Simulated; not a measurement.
# CH10BNSi2: single points with varied inputs, part 2 of 2

Gaussian basis; the settings change from run to run. The steps go on from the part before.

## Step 7: PBE-QIDH/cc-pVTZ-DK

This run has the search for lower states set to off.

File in.yaml:

```yaml
crystal:
  periodic: [false, false, false]
  atoms:
    - {symbol: C, position_ang: [0.513120, 1.629107, -1.488819]}
    - {symbol: B, position_ang: [-0.320237, 0.400460, -0.999823]}
    - {symbol: N, position_ang: [-0.151506, -0.315045, 0.214947]}
    - {symbol: Si, position_ang: [-1.262562, -1.658401, 0.414877]}
    - {symbol: Si, position_ang: [1.005739, -0.009061, 1.488232]}
    - {symbol: H, position_ang: [1.312529, 1.964603, -0.827709]}
    - {symbol: H, position_ang: [0.948968, 1.400146, -2.468303]}
    - {symbol: H, position_ang: [-0.161677, 2.474103, -1.669167]}
    - {symbol: H, position_ang: [-1.206832, 0.000145, -1.720253]}
    - {symbol: H, position_ang: [-2.666914, -1.182935, 0.470257]}
    - {symbol: H, position_ang: [-0.924292, -2.325282, 1.702213]}
    - {symbol: H, position_ang: [-1.114483, -2.636500, -0.690348]}
    - {symbol: H, position_ang: [1.791350, 1.213643, 1.204382]}
    - {symbol: H, position_ang: [1.929150, -1.166067, 1.621705]}
    - {symbol: H, position_ang: [0.285847, 0.160384, 2.777208]}
basis:
  gaussian: {orbitals: cc-pVTZ-DK}
hamiltonian: {xc: {name: PBE-QIDH}}
scf: {lower_state_search: off}
```

On the command line:

```
> dft run in.yaml --threads 2 --pin off --events-out ev --progress --plain --max-ram 32768MiB --backend cuda --devices 0, --max-vram 18GiB
```

The program printed, shortened:

```text
Functional definition: PBE-QIDH
  name "PBE-QIDH"
  cite "Brémond, Sancho-García, Pérez-Jiménez & Adamo, J. Chem. Phys. 141, 031101 (2014) doi:10.1063/1.4890314"
  cite "Perdew, Burke & Ernzerhof, Phys. Rev. Lett. 77, 3865 (1996) doi:10.1103/PhysRevLett.77.3865"
[...]
1679 factors; integrals over basis functions are off by at most 1.3e-3 eV
[...]
mean field -19136.04236539 eV, -703.2365860527 hartree, gradient 2.5e-6 eV, S^2 0.000000; 0 other end points of the search recorded, 0 dependent functions left out
13 core orbitals not correlated: weight in the atoms' cores, before any rotation towards them, 1.000 or more for the frozen orbitals, at most 0.000 for the correlated occupied ones
reference -19136.04238135 eV, -703.2365866393 hartree; 15, 15 occupied and 270, 270 virtual orbitals, 1679 factors
second order -22.97540549 eV of doubles, -0.00000000 eV of singles
Total energy: -19143.70084985 eV, -703.5180301655 hartree
Relativity: scalar
Checks for a lower state left out: stability, starts, cluster_reference, orbital_swaps, neighbouring_geometries, increment
```

Run time: 8 s. Hardware: 1 × H100 (card shared with other runs) with 2 threads of AMD EPYC 7R13, shared host; peak host memory 1.3 GiB.

## Step 8: r2SCAN50/aug-cc-pVDZ

Set apart from the defaults: atoms shaken by 0.08 Å, D3(BJ) dispersion, high accuracy.

File in.yaml:

```yaml
crystal:
  periodic: [false, false, false]
  atoms:
    - {symbol: C, position_ang: [0.483686, 1.698971, -1.604707]}
    - {symbol: B, position_ang: [-0.216516, 0.414851, -0.998704]}
    - {symbol: N, position_ang: [-0.200813, -0.292380, 0.235451]}
    - {symbol: Si, position_ang: [-1.306650, -1.656773, 0.357565]}
    - {symbol: Si, position_ang: [0.977571, -0.065886, 1.398257]}
    - {symbol: H, position_ang: [1.388945, 1.906385, -0.887606]}
    - {symbol: H, position_ang: [0.948512, 1.346478, -2.429117]}
    - {symbol: H, position_ang: [-0.269357, 2.573122, -1.754888]}
    - {symbol: H, position_ang: [-1.169162, 0.035910, -1.575961]}
    - {symbol: H, position_ang: [-2.635433, -1.155253, 0.573360]}
    - {symbol: H, position_ang: [-0.869088, -2.360471, 1.806914]}
    - {symbol: H, position_ang: [-1.100622, -2.822005, -0.628301]}
    - {symbol: H, position_ang: [1.799065, 1.270305, 1.108201]}
    - {symbol: H, position_ang: [1.828239, -1.249481, 1.590785]}
    - {symbol: H, position_ang: [0.265489, 0.094532, 2.741501]}
basis:
  gaussian: {orbitals: aug-cc-pVDZ}
hamiltonian: {xc: {name: r2SCAN50}, dispersion: d3bj}
accuracy: high
output: {forces: true}
```

On the command line:

```
> dft run in.yaml --threads 2 --pin off --events-out ev --progress --plain --max-ram 32768MiB --backend cpu
```

The program printed, shortened:

```text
Warning: the engine holds no damping parameters fitted to this dispersion correction and functional, so the run takes those fitted to r2scan50 beside the three-body term, which d3bj leaves out (hamiltonian.dispersion, under Limitations)
Functional definition: r2SCAN50
  name "r2SCAN50"
  cite "Bursch, Neugebauer, Ehlert & Grimme, J. Chem. Phys. 156, 134105 (2022) doi:10.1063/5.0086040"
  cite "Furness, Kaplan, Ning, Perdew & Sun, J. Phys. Chem. Lett. 11, 8208 (2020) doi:10.1021/acs.jpclett.0c02405"
  cite "Furness, Kaplan, Ning, Perdew & Sun, J. Phys. Chem. Lett. 11, 9248 (2020) doi:10.1021/acs.jpclett.0c03077"
  parent r2scan
[...]
4252 factors; integrals over basis functions are off by at most 3.9e-9 eV
[...]
mean field -19117.75946217 eV, -702.5647017519 hartree, gradient 6.1e-8 eV, S^2 0.000000; 0 other end points of the search recorded, 0 dependent functions left out
[...]
reference -19117.75946552 eV, -702.5647018750 hartree; 28, 28 occupied and 185, 185 virtual orbitals, 4252 factors
[...]
Atom 4 at     0.977571    -0.065886     1.398257 Å, force     1.761578     1.896664     2.911228 eV/Å
Atom 5 at     1.388945     1.906385    -0.887606 Å, force    -1.898249     0.542753    -1.391814 eV/Å
Atom 6 at     0.948512     1.346478    -2.429117 Å, force     1.242656    -0.638182    -3.562271 eV/Å
Atom 7 at    -0.269357     2.573122    -1.754888 Å, force     1.715894    -1.703502     0.185984 eV/Å
Atom 8 at    -1.169162     0.035910    -1.575961 Å, force    -0.573734    -0.325991    -1.197053 eV/Å
Atom 9 at    -2.635433    -1.155253     0.573360 Å, force    -0.908354     0.159889    -0.295809 eV/Å
Atom 10 at    -0.869088    -2.360471     1.806914 Å, force    -0.596472     0.937522    -1.893574 eV/Å
Atom 11 at    -1.100622    -2.822005    -0.628301 Å, force    -0.268605     1.092183     0.308412 eV/Å
Atom 12 at     1.799065     1.270305     1.108201 Å, force    -0.746929    -1.543289     0.279668 eV/Å
Atom 13 at     1.828239    -1.249481     1.590785 Å, force     0.373763    -0.139454    -0.206432 eV/Å
Atom 14 at     0.265489     0.094532     2.741501 Å, force     0.409448     0.082522    -0.534702 eV/Å
Dipole moment:    -0.004442    -0.007576    -0.201408 e Å
```

It took 51 s on 2 threads of AMD EPYC 7R13, shared host; peak memory 1.7 GiB.

Largest force 5.448 eV/Å, dipole 0.97 D.

## Step 9: wPBEh/def2-TZVP

This run has multiplicity 3, restricted open-shell orbitals.

File in.yaml:

```yaml
crystal:
  periodic: [false, false, false]
  atoms:
    - {symbol: C, position_ang: [0.513120, 1.629107, -1.488819]}
    - {symbol: B, position_ang: [-0.320237, 0.400460, -0.999823]}
    - {symbol: N, position_ang: [-0.151506, -0.315045, 0.214947]}
    - {symbol: Si, position_ang: [-1.262562, -1.658401, 0.414877]}
    - {symbol: Si, position_ang: [1.005739, -0.009061, 1.488232]}
    - {symbol: H, position_ang: [1.312529, 1.964603, -0.827709]}
    - {symbol: H, position_ang: [0.948968, 1.400146, -2.468303]}
    - {symbol: H, position_ang: [-0.161677, 2.474103, -1.669167]}
    - {symbol: H, position_ang: [-1.206832, 0.000145, -1.720253]}
    - {symbol: H, position_ang: [-2.666914, -1.182935, 0.470257]}
    - {symbol: H, position_ang: [-0.924292, -2.325282, 1.702213]}
    - {symbol: H, position_ang: [-1.114483, -2.636500, -0.690348]}
    - {symbol: H, position_ang: [1.791350, 1.213643, 1.204382]}
    - {symbol: H, position_ang: [1.929150, -1.166067, 1.621705]}
    - {symbol: H, position_ang: [0.285847, 0.160384, 2.777208]}
basis:
  gaussian: {orbitals: def2-TZVP}
magnetization: {spin_polarized: false, initial_magnetization: 2}
hamiltonian: {xc: {name: wPBEh}}
```

Same command.

The program printed, shortened:

```text
Functional definition: wPBEh
  name "wPBEh"
  cite "Heyd, Scuseria & Ernzerhof, J. Chem. Phys. 118, 8207 (2003) doi:10.1063/1.1564060"
  cite "Krukau, Vydrov, Izmaylov & Scuseria, J. Chem. Phys. 125, 224106 (2006) doi:10.1063/1.2404663"
  cite "Heyd & Scuseria, J. Chem. Phys. 120, 7274 (2004) doi:10.1063/1.1668634"
  cite "Ernzerhof & Perdew, J. Chem. Phys. 109, 3313 (1998) doi:10.1063/1.476928"
  cite "Perdew, Burke & Ernzerhof, Phys. Rev. Lett. 77, 3865 (1996) doi:10.1103/PhysRevLett.77.3865"
  parent pbe
[...]
1480 factors; their error is unknown
116 factors; integrals over basis functions are off by at most 5.9e-7 eV
[...]
mean field -19109.48283969 eV, -702.2605414858 hartree, gradient 6.2e-6 eV, S^2 2.000000; 8 other end points of the search recorded, 0 dependent functions left out
reference -19109.48289889 eV, -702.2605436615 hartree; 29, 27 occupied and 198, 200 virtual orbitals, 1480 factors
Total energy: -19109.48289889 eV, -702.2605436615 hartree
```

It took 68 s on 2 threads of AMD EPYC 7R13, shared host; peak memory 1.1 GiB.

## Step 10: r2SCAN/6-31G

Set apart from the defaults: the search for lower states set to full.

Edit in.yaml of step 9 so:

```diff
@@ -19,4 +19,4 @@
 basis:
-  gaussian: {orbitals: def2-TZVP}
-magnetization: {spin_polarized: false, initial_magnetization: 2}
-hamiltonian: {xc: {name: wPBEh}}
+  gaussian: {orbitals: 6-31G}
+hamiltonian: {xc: {name: r2SCAN}}
+scf: {lower_state_search: full}
```

Same command.

The program printed:

```text
Functional definition: r2SCAN
  name "r2SCAN"
  cite "Furness, Kaplan, Ning, Perdew & Sun, J. Phys. Chem. Lett. 11, 8208 (2020) doi:10.1021/acs.jpclett.0c02405"
  cite "Furness, Kaplan, Ning, Perdew & Sun, J. Phys. Chem. Lett. 11, 9248 (2020) doi:10.1021/acs.jpclett.0c03077"
  parent r2scan
  parameter k0 = 0.174
  parameter k1 = 0.065
  parameter a1 = 4.9479
  exchange = r2scan_x(k0 = k0, k1 = k1, a1 = a1)
  correlation = r2scan_c
985 factors; integrals over basis functions are off by at most 1.9e-4 eV
mean field evaluation 1: about -19106.5463 eV, gradient 6.5e1 eV
mean field evaluation 2: about -19106.5284 eV, gradient 6.5e1 eV
mean field evaluation 4: about -19114.8070 eV, gradient 2.0e1 eV
mean field evaluation 8: about -19115.7492 eV, gradient 2.2e-1 eV
mean field -19115.74931934 eV, -702.4908303656 hartree, gradient 4.1e-5 eV, S^2 0.000000; 0 other end points of the search recorded, 0 dependent functions left out
reference -19115.74933056 eV, -702.4908307777 hartree; 28, 28 occupied and 45, 45 virtual orbitals, 985 factors
Total energy: -19115.74933056 eV, -702.4908307777 hartree
```

Run time: 2.5 s. Hardware: 2 threads of AMD EPYC 7R13, shared host.

## Step 11: All runs side by side

```csv
level,charge,multiplicity,geometry,functions,energy (eV),time
B2PLYP/STO-3G,0,1,relaxed,43,-18886.501,2.9 s
LC-wPBE/STO-3G,0,1,relaxed,43,-18892.400,1.6 s
PBE0-DH/def2-TZVPP,0,1,relaxed,317,-19113.640,14 s
r2SCAN/def2-TZVPD,0,1,relaxed,287,-19121.763,11 s
PBEsol/aug-cc-pVTZ,0,1,scaled,468,-19056.394,9.5 s
PBE-QIDH/cc-pVTZ-DK,0,1,relaxed,298,-19143.701,8 s
r2SCAN50/aug-cc-pVDZ,0,1,shaken,213,-19117.900,51 s
wPBEh/def2-TZVP,0,3,relaxed,227,-19109.483,68 s
r2SCAN/6-31G,0,1,relaxed,73,-19115.749,2.5 s
```

## Step 12: Summary of results

What follows sums up all 2 parts.

| quantity | value |
| --- | --- |
| runs | 9 |
| quickest | LC-wPBE/STO-3G, 1.6 s |
| slowest | wPBEh/def2-TZVP, 68 s |
| spread of total energies, same state and geometry | 257.2 eV |
| dipole, same state and geometry | 0.37 to 1.65 D |

**Reading.** Run time spans a factor of 42, from LC-wPBE/STO-3G to wPBEh/def2-TZVP. The jobs differ in tasks and options as well as level. The totals spread over 257 eV; they can't be compared across methods or bases. Some of these runs are scalar-relativistic and others not, which shifts the totals of all-electron atoms past neon by eV; core potentials, where a basis has them, take the core out of the total altogether. At the PBE0-D4/def2-TZVP geometry and in the same state, runs without warnings or point charges leave forces up to 1.96 eV/Å (B2PLYP/STO-3G), against 5.4 eV/Å where the atoms were moved. At that geometry and state the dipole changes by 349 % between the lowest and highest value.
